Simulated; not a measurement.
# BeSeO4: further runs on a relaxed guess, part 3 of 3

This session takes a relaxed cell of BeSeO4 and sets out to see whether it has a gap, which orbitals make up the states near it and how charge is shared, tighten the relaxation and test it by its phonons.

DFT PBE, scalar-relativistic, plane waves, PAW. The steps go on from the part before.

## 6. Phonons on a q mesh

input.yaml

```yaml
crystal:
  lattice:
    - [2.8752444006, -4.0166924007, 0.0]
    - [2.8752444006, 4.0166924007, 0.0]
    - [0.0, 0.0, 2.6912709692]
  atoms:
    - { symbol: Be, position: [0.0, 0.0, 0.0] }
    - { symbol: Se, position: [0.5, 0.5, 0.5] }
    - { symbol: O, position: [0.6562097284, 0.3437902716, 0.0] }
    - { symbol: O, position: [0.8132189842, 0.8132189842, 0.5] }
    - { symbol: O, position: [0.3437902716, 0.6562097284, 0.0] }
    - { symbol: O, position: [0.1867810158, 0.1867810158, 0.5] }
basis:
  ecutwfc: 420
kpoints:
  mp_grid: { grid: [6, 6, 12] }
hamiltonian:
  xc: pbe
scf:
  occupations: { method: fixed }
output:
  eigenvalues: true
phonons:
  method: dfpt
  dielectric: true
  rigid_motions: translations
  eigenvectors: true
  qmesh: [2, 2, 4]
  temperatures: { t_max: 1000, t_step: 100 }
  qpath:
    path:
      - [[0.0, 0.0, 0.0], [-0.5, 0.5, 0.0], [-0.37810096, 0.62189904, 0.0]]
      - [[0.37810096, 0.37810096, 0.0], [0.0, 0.0, 0.0], [0.0, 0.0, 0.5], [0.37810096, 0.37810096, 0.5]]
      - [[-0.37810096, 0.62189904, 0.5], [-0.5, 0.5, 0.5], [-0.5, 0.5, 0.0]]
      - [[0.0, 0.0, 0.0], [0.0, 0.5, 0.0], [0.0, 0.5, 0.5], [0.0, 0.0, 0.5], [-0.5, 0.5, 0.5]]
    npoints: 8
```

The run is started by

```sh
dft run input.yaml --threads 1 --pin off --max-ram 2560MiB --backend cpu --events-out ev --progress --plain --runs-dir out
```

The log of the run:

```text
Warning: phonons: the dynamical matrix that this run interpolates holds no multipole term above the dipole-dipole one, and a site of this crystal is no centre of inversion, so its interpolated transverse optical and acoustic branches and sound speeds can stay off near Gamma, and the density of states and the thermodynamics with them. What a run solves at a wave vector of phonons.qpoints, Gamma apart, where the deck admits one, is free of this, and under fd what a larger phonons.supercell samples
Warning: RAYON_NUM_THREADS=1 ignored (pool sized by the plan → 1); use --threads N
Engine: dft, x86_64-unknown-linux-gnu
Pseudopotentials: kind: paw
Pseudopotential: Be, paw, valence charge 2, recommended cutoff 420 eV (normal), Be.paw
Pseudopotential: Se, paw, valence charge 16, recommended cutoff 420 eV (normal), Se.paw
Pseudopotential: O, paw, valence charge 6, recommended cutoff 420 eV (normal), O.paw
Functional definition: PBE
  parameter kappa = 0.804
  parameter beta = 0.06672455060314922
  exchange = pbe_x(kappa = kappa, mu = beta*pi^2/3)
  correlation = pbe_c(beta = beta)
Crystal: 6 atoms, lattice volume = 62.163 Å³
Basis set: ecut = 420 eV, 1249 PW (Γ), exchange–correlation on 72×72×36 points (8 copies of the dense FFT grid, shifted against one another)
Bands: 27, of which v1, the nominal top of the filled ones, is band 21 counted from 1 (20 counted from 0)
Symmetry: 8 space group operations
k-points: 220 of 432 (irreducible under 1 space group operation, time reversal used)
Non-local potential: Be, projectors of the file, l = 0: 2, l = 1: 2, l = 2: 1
Non-local potential: Se, projectors of the file, l = 0: 2, l = 1: 2, l = 2: 3, l = 3: 1
Non-local potential: O, projectors of the file, l = 0: 2, l = 1: 2, l = 2: 1
PAW form: soft (Blöchl's): semilocal exchange-correlation on the pseudo side does not see the compensation charge
PAW one-centre angular grid: Be, 110 points (default); XC on 64 Gauss nodes
PAW one-centre angular grid: Se, 590 points (default); XC on 64 Gauss nodes
PAW one-centre angular grid: O, 110 points (default); XC on 64 Gauss nodes
Initial density: superposition of atomic densities (neutral atoms: chi_scale 0, normalization atom), corrected by the library's trained network
Initial wavefunctions: pseudopotential atomic-orbital guess
Functional: x = pbe(κ = 0.804, μ = 0.2195149727645171), c = pbe(β = 0.06672455060314922)
SCF iter   1: F=—  HF=-7827.471147 eV  |F-HF|=—  |Δ(HF+E_count)|=         —  Δρ=5.88e-3  dr2=2.12e-2  ethr=1.77e-3  ⟨swp⟩=4.5  Hψ=24774  notcnv=0  defer=856
preconditioner: auto → none  [insulator: Δε(μ)=0.925 eV  Ē_g=15.242 eV  n_scr=10 (ndim 8)  ℏωp=26.6 eV  f_vac=0.100  ε∞_Penn≈4.1]
SCF iter   2: F=—  HF=-7827.471201 eV  |F-HF|=—  |Δ(HF+E_count)|=   5.43e-5  Δρ=5.64e-3  dr2=1.80e-2  ethr=5.04e-5  ⟨swp⟩=3.0  Hψ=10838  notcnv=0  defer=880
SCF iter   3: F=—  HF=-7827.467886 eV  |F-HF|=—  |Δ(HF+E_count)|=   3.32e-3  Δρ=1.76e-3  dr2=1.18e-3  ethr=4.29e-5  ⟨swp⟩=2.5  Hψ=8321  notcnv=0  defer=880
SCF iter   4: F=—  HF=-7827.468079 eV  |F-HF|=—  |Δ(HF+E_count)|=   1.94e-4  Δρ=7.14e-4  dr2=1.07e-4  ethr=2.80e-6  ⟨swp⟩=2.2  Hψ=8371  notcnv=0  defer=880
SCF iter   5: F=—  HF=-7827.468210 eV  |F-HF|=—  |Δ(HF+E_count)|=   1.31e-4  Δρ=1.71e-4  dr2=9.37e-6  ethr=2.54e-7  ⟨swp⟩=2.2  Hψ=8696  notcnv=0  defer=484
SCF iter   6: F=—  HF=-7827.468217 eV  |F-HF|=—  |Δ(HF+E_count)|=   7.53e-6  Δρ=5.27e-5  dr2=8.68e-7  ethr=2.23e-8  ⟨swp⟩=2.1  Hψ=8792  notcnv=0  defer=281
SCF iter   7: F=—  HF=-7827.468218 eV  |F-HF|=—  |Δ(HF+E_count)|=   4.82e-7  Δρ=1.48e-5  dr2=4.61e-8  ethr=2.07e-9  ⟨swp⟩=2.0  Hψ=7821  notcnv=0  defer=281
SCF iter   8: F=—  HF=-7827.468218 eV  |F-HF|=—  |Δ(HF+E_count)|=   7.98e-8  Δρ=1.57e-6  dr2=6.79e-10  ethr=1.10e-10  ⟨swp⟩=2.0  Hψ=9133  notcnv=0  defer=281
SCF iter   9: F=-7827.468218 eV  HF=-7827.468218 eV  |F-HF|=1.53e-10  |Δ(HF+E_count)|=   1.73e-9  Δρ=4.39e-7  dr2=4.94e-11  ethr=1.00e-12  ⟨swp⟩=12.1  Hψ=37529  notcnv=0
SCF 1 converged in 9 iterations: F = -7827.468218 eV  dr2 = 4.94e-11
NSCF: frozen V_eff on 2 k-points
DFPT response loops at Γ: preconditioner auto → Resta (q_TF=auto, 2.556 Å⁻¹)  ε∞=8.0 (no band partly filled); β = 1.00, the filter's whole step (`scf.mixing.beta` (0.50) is not read by the response loops at its default; to damp them type it under 1.00, their step now; it binds the ground state too); Broyden in place of MSR1
── the response to a field inside a basis, on 6×6×12 k-points: an SCF that follows is theirs, and a resumed run solves both again ──
Bands: 22, of which v1, the nominal top of the filled ones, is band 21 counted from 1 (20 counted from 0)
k-points: 72 of 432
Initial density: handed on by an earlier stage of this run
Initial wavefunctions: pseudopotential atomic-orbital guess (no wavefunctions were taken with the density)
Eigensolver: Dense (72 Hₖ)
SCF iter   1: F=—  HF=-7827.457359 eV  |F-HF|=—  |Δ(HF+E_count)|=         —  Δρ=5.07e-4  dr2=2.85e-5  ethr=1.00e-1
preconditioner: auto → none  [insulator: Δε(μ)=1.147 eV  Ē_g=10.500 eV  n_scr=10 (ndim 8)  ℏωp=26.6 eV  f_vac=0.103  ε∞_Penn≈7.4]
SCF iter   2: F=—  HF=-7827.457368 eV  |F-HF|=—  |Δ(HF+E_count)|=   8.90e-6  Δρ=2.14e-4  dr2=8.78e-6  ethr=6.80e-8
SCF iter   3: F=—  HF=-7827.457373 eV  |F-HF|=—  |Δ(HF+E_count)|=   4.56e-6  Δρ=1.04e-4  dr2=2.40e-6  ethr=2.09e-8
SCF iter   4: F=—  HF=-7827.457373 eV  |F-HF|=—  |Δ(HF+E_count)|=   5.35e-7  Δρ=2.77e-5  dr2=5.76e-7  ethr=5.70e-9
SCF iter   5: F=-7827.457373 eV  HF=-7827.457373 eV  |F-HF|=5.22e-8  |Δ(HF+E_count)|=   8.51e-8  Δρ=1.26e-5  dr2=7.71e-8  ethr=1.37e-9
SCF 1 converged in 5 iterations: F = -7827.457373 eV  dr2 = 7.71e-8
DFPT response loops at Γ: preconditioner auto → Resta (q_TF=auto, 2.556 Å⁻¹)  ε∞=7.2 (no band partly filled); β = 1.00, the filter's whole step (`scf.mixing.beta` (0.50) is not read by the response loops at its default; to damp them type it under 1.00, their step now; it binds the ground state too); Broyden in place of MSR1
NSCF: frozen V_eff on 91 k-points
NSCF: frozen V_eff on 480 k-points
DFPT response loops at q = (0, 0, 0.25) (fractional): preconditioner auto → Resta (q_TF=auto, 2.556 Å⁻¹)  ε∞=8.0 (no band partly filled); β = 1.00, the filter's whole step (`scf.mixing.beta` (0.50) is not read by the response loops at its default; to damp them type it under 1.00, their step now; it binds the ground state too); Broyden in place of MSR1
NSCF: frozen V_eff on 280 k-points
DFPT response loops at q = (0, 0, -0.5) (fractional): mixed as the last ones told, above
NSCF: frozen V_eff on 280 k-points
DFPT response loops at q = (0, -0.5, 0) (fractional): mixed as the last ones told, above
```

Run time: 27 min. Hardware: 1 thread of AMD EPYC 7R43 (Zen 3), shared host.

The run hit its time limit, so its numbers aren't used.

## 7. Linear response at Γ

Edit input.yaml of step 6 so:

```diff
@@ -27,10 +27 @@
   eigenvectors: true
-  qmesh: [2, 2, 4]
-  temperatures: { t_max: 1000, t_step: 100 }
-  qpath:
-    path:
-      - [[0.0, 0.0, 0.0], [-0.5, 0.5, 0.0], [-0.37810096, 0.62189904, 0.0]]
-      - [[0.37810096, 0.37810096, 0.0], [0.0, 0.0, 0.0], [0.0, 0.0, 0.5], [0.37810096, 0.37810096, 0.5]]
-      - [[-0.37810096, 0.62189904, 0.5], [-0.5, 0.5, 0.5], [-0.5, 0.5, 0.0]]
-      - [[0.0, 0.0, 0.0], [0.0, 0.5, 0.0], [0.0, 0.5, 0.5], [0.0, 0.0, 0.5], [-0.5, 0.5, 0.5]]
-    npoints: 8
```

The run is started by

```sh
dft run input.yaml --threads 1 --pin off --max-ram 2560MiB --backend cpu --events-out ev --progress --plain --runs-dir out
```

The log of the run:

```text
Warning: RAYON_NUM_THREADS=1 ignored (pool sized by the plan → 1); use --threads N
[... 10 set-up lines as earlier in the session ...]
Crystal: 6 atoms, lattice volume = 62.163 Å³
Basis set: ecut = 420 eV, 1249 PW (Γ), exchange–correlation on 72×72×36 points (8 copies of the dense FFT grid, shifted against one another)
Bands: 27, of which v1, the nominal top of the filled ones, is band 21 counted from 1 (20 counted from 0)
[... 1 set-up line as earlier in the session ...]
k-points: 220 of 432 (irreducible under 1 space group operation, time reversal used)
[... 10 set-up lines as earlier in the session ...]
SCF iter   1: F=—  HF=-7827.471147 eV  |F-HF|=—  |Δ(HF+E_count)|=         —  Δρ=5.88e-3  dr2=2.12e-2  ethr=1.77e-3  ⟨swp⟩=4.5  Hψ=24774  notcnv=0  defer=856
preconditioner: auto → none  [insulator: Δε(μ)=0.925 eV  Ē_g=15.242 eV  n_scr=10 (ndim 8)  ℏωp=26.6 eV  f_vac=0.100  ε∞_Penn≈4.1]
SCF iter   2: F=—  HF=-7827.471201 eV  |F-HF|=—  |Δ(HF+E_count)|=   5.43e-5  Δρ=5.64e-3  dr2=1.80e-2  ethr=5.04e-5  ⟨swp⟩=3.0  Hψ=10838  notcnv=0  defer=880
SCF iter   3: F=—  HF=-7827.467886 eV  |F-HF|=—  |Δ(HF+E_count)|=   3.32e-3  Δρ=1.76e-3  dr2=1.18e-3  ethr=4.29e-5  ⟨swp⟩=2.5  Hψ=8321  notcnv=0  defer=880
SCF iter   4: F=—  HF=-7827.468079 eV  |F-HF|=—  |Δ(HF+E_count)|=   1.94e-4  Δρ=7.14e-4  dr2=1.07e-4  ethr=2.80e-6  ⟨swp⟩=2.2  Hψ=8371  notcnv=0  defer=880
SCF iter   5: F=—  HF=-7827.468210 eV  |F-HF|=—  |Δ(HF+E_count)|=   1.31e-4  Δρ=1.71e-4  dr2=9.37e-6  ethr=2.54e-7  ⟨swp⟩=2.2  Hψ=8696  notcnv=0  defer=484
SCF iter   6: F=—  HF=-7827.468217 eV  |F-HF|=—  |Δ(HF+E_count)|=   7.53e-6  Δρ=5.27e-5  dr2=8.68e-7  ethr=2.23e-8  ⟨swp⟩=2.1  Hψ=8792  notcnv=0  defer=281
SCF iter   7: F=—  HF=-7827.468218 eV  |F-HF|=—  |Δ(HF+E_count)|=   4.82e-7  Δρ=1.48e-5  dr2=4.61e-8  ethr=2.07e-9  ⟨swp⟩=2.0  Hψ=7821  notcnv=0  defer=281
SCF iter   8: F=—  HF=-7827.468218 eV  |F-HF|=—  |Δ(HF+E_count)|=   7.98e-8  Δρ=1.57e-6  dr2=6.79e-10  ethr=1.10e-10  ⟨swp⟩=2.0  Hψ=9133  notcnv=0  defer=281
SCF iter   9: F=-7827.468218 eV  HF=-7827.468218 eV  |F-HF|=1.53e-10  |Δ(HF+E_count)|=   1.73e-9  Δρ=4.39e-7  dr2=4.94e-11  ethr=1.00e-12  ⟨swp⟩=12.1  Hψ=37529  notcnv=0
SCF 1 converged in 9 iterations: F = -7827.468218 eV  dr2 = 4.94e-11
NSCF: frozen V_eff on 2 k-points
DFPT response loops at Γ: preconditioner auto → Resta (q_TF=auto, 2.556 Å⁻¹)  ε∞=8.0 (no band partly filled); β = 1.00, the filter's whole step (`scf.mixing.beta` (0.50) is not read by the response loops at its default; to damp them type it under 1.00, their step now; it binds the ground state too); Broyden in place of MSR1
```

Wall time 9 min (1 thread of AMD EPYC 7R43 (Zen 3), shared host).

Time ran out before the run ended; nothing from it is used below.

## 8. What came out

The summary covers parts 1 to 3.

```
     quantity                                   value
          gap             0.93 eV, direct on the path
Bader charges  Be +1.76, Se +2.71, O -1.29 to -0.95 e
```

What this shows: The gap is 0.93 eV, with the valence top at Γ and the conduction bottom at Γ on the path. Of the projected weight, the top eV of the valence band is O 2p (100 %), and the lowest eV of the conduction band O 2p (58 %) and Se 4s (32 %). 
